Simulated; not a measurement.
Runs of the program on InAg. Symmetry: Pm-3m, No. 221, cubic system. Conventional cell: a = 3.465 Å, b = 3.465 Å, c = 3.465 Å, α = 90.00°, β = 90.00°, γ = 90.00°. Around In (site symmetry m-3m) lie 8 Ag at 3.00 Å. Ag (site symmetry m-3m) has 8 In at 3.00 Å as nearest neighbours. The cell comes from a database or a generator and needn't be the stable form of this composition.

| task | level | cutoff (eV) | pressure (GPa) | V0 of scaled cells (Å³/atom) | B0 (GPa) |
| --- | --- | --- | --- | --- | --- |
| equation of state | PBEsol | - | - | (a) | 74 |
| band structure | PBEsol | 219 | -2.6 | - | - |
| band structure | LDA | 220 | -5.3 | - | - |
| equation of state | r2SCAN | - | - | (b) | 66 |

Alike in all rows: potentials or basis all-electron LAPW, scalar-relativistic; no spin polarisation; cell as given; k mesh 8 × 8 × 8; smearing fermi-dirac 0.05 eV; basis error allowed 0.001 eV/atom.

**Question.** Estimate the missing entries.

**Answer.** (a) 20.01; (b) 20.67.

Time and hardware: 4 timed runs behind this (inputs of 2 atoms) took 13 s to 1.8 min of wall time each, on one thread of Intel Xeon at 2.7 GHz. Among them: LDA band structure, 13 s; r2SCAN equation of state, 1.8 min. Each time covers all that its run computed. The hosts were shared, and the program was a development build.
